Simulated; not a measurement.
# HfWC2: band structure with PBEsol

HfWC2:

```
CELL_PARAMETERS angstrom
1.58808 0.91688 5.21307
-1.58808 0.91688 5.21307
0.00000 -1.83376 5.21307
ATOMIC_POSITIONS crystal
W 0.50000 0.50000 0.50000
Hf 0.00000 0.00000 0.00000
C 0.75425 0.75425 0.75425
C 0.24575 0.24575 0.24575
```

The cell comes from a database or a generator and needn't be the stable form of this composition.

```json
{
 "Program": "unnamed code",
 "Task": "band structure",
 "Functional": "PBEsol",
 "Potentials or basis": "built-in PAW",
 "Cutoff": "420 eV (not typed: the program's choice for these potentials)",
 "k mesh": "10 × 10 × 10",
 "Occupations": "fermi-dirac, width 0.05 eV",
 "Spin": "no spin polarisation",
 "Path": "[[\"G\", \"L\", \"B1\"], [\"B\", \"Z\", \"G\", \"X\"], [\"Q\", \"F\", \"P1\", \"Z\"], [\"L\", \"P\"]]",
 "Points for each segment of the path": "14"
}
```

```
Pressure               : -8.5 GPa
Largest force          : 0.057 eV/Å
Band gap on the k mesh : none (metal or under the smearing width)
```

Forces in eV/Å, atoms in the order of the input:
```
W    0.000  0.000  0.000
Hf   0.000  0.000  0.000
C    0.000  0.000  0.057
C    0.000  0.000 -0.057
```

Stress tensor (GPa, compression positive):
```
-8.45  0.00  0.00
 0.00 -8.45  0.00
 0.00  0.00 -8.73
```

Levels at the corners of the path, in eV from the Fermi level:
| point | band 20 | band 21 | band 22 | band 23 | band 24 | band 25 | band 26 | band 27 | band 28 | band 29 |
| --- | --- | --- | --- | --- | --- | --- | --- | --- | --- | --- |
| Γ | -5.29 | -1.32 | -1.32 | -1.11 | -0.19 | -0.17 | -0.17 | 1.01 | 1.01 | 3.46 |
| L | -4.65 | -4.50 | -4.25 | -3.26 | -0.64 | 0.40 | 1.58 | 2.25 | 5.47 | 5.68 |
| B1 | -5.11 | -4.19 | -4.08 | -4.04 | -0.02 | 0.85 | 1.61 | 3.90 | 4.01 | 4.27 |
| B | -5.11 | -4.19 | -4.08 | -4.04 | -0.02 | 0.85 | 1.61 | 3.90 | 4.01 | 4.27 |
| Z | -4.61 | -4.45 | -2.85 | -2.85 | -0.61 | -0.61 | 0.94 | 1.66 | 2.10 | 2.10 |
| Γ | -5.29 | -1.32 | -1.32 | -1.11 | -0.19 | -0.17 | -0.17 | 1.01 | 1.01 | 3.46 |
| X | -5.13 | -4.23 | -4.17 | -3.97 | 0.01 | 1.20 | 1.41 | 3.86 | 4.05 | 4.20 |
| Q | -5.13 | -4.23 | -4.17 | -3.97 | 0.01 | 1.20 | 1.41 | 3.86 | 4.05 | 4.20 |
| F | -5.17 | -4.27 | -3.99 | -1.49 | -1.44 | 1.47 | 2.07 | 3.03 | 3.27 | 5.44 |
| P1 | -5.04 | -4.62 | -4.00 | -1.80 | -1.48 | 1.45 | 1.99 | 2.82 | 3.32 | 5.41 |
| Z | -4.61 | -4.45 | -2.85 | -2.85 | -0.61 | -0.61 | 0.94 | 1.66 | 2.10 | 2.10 |
| L | -4.65 | -4.50 | -4.25 | -3.26 | -0.64 | 0.40 | 1.58 | 2.25 | 5.47 | 5.68 |
| P | -5.04 | -4.62 | -4.00 | -1.80 | -1.48 | 1.45 | 1.99 | 2.82 | 3.32 | 5.41 |

Wall time 14 s on 2 threads of Arm Neoverse N1, with other jobs on the host, peak memory 0.44 GiB.

Caveat: spin-orbit coupling is left out, which moves the levels of the heavy elements; the PAW data sets come from PBE, with cores solved anew for the run's functional, which leaves a small shift of forces and pressure.
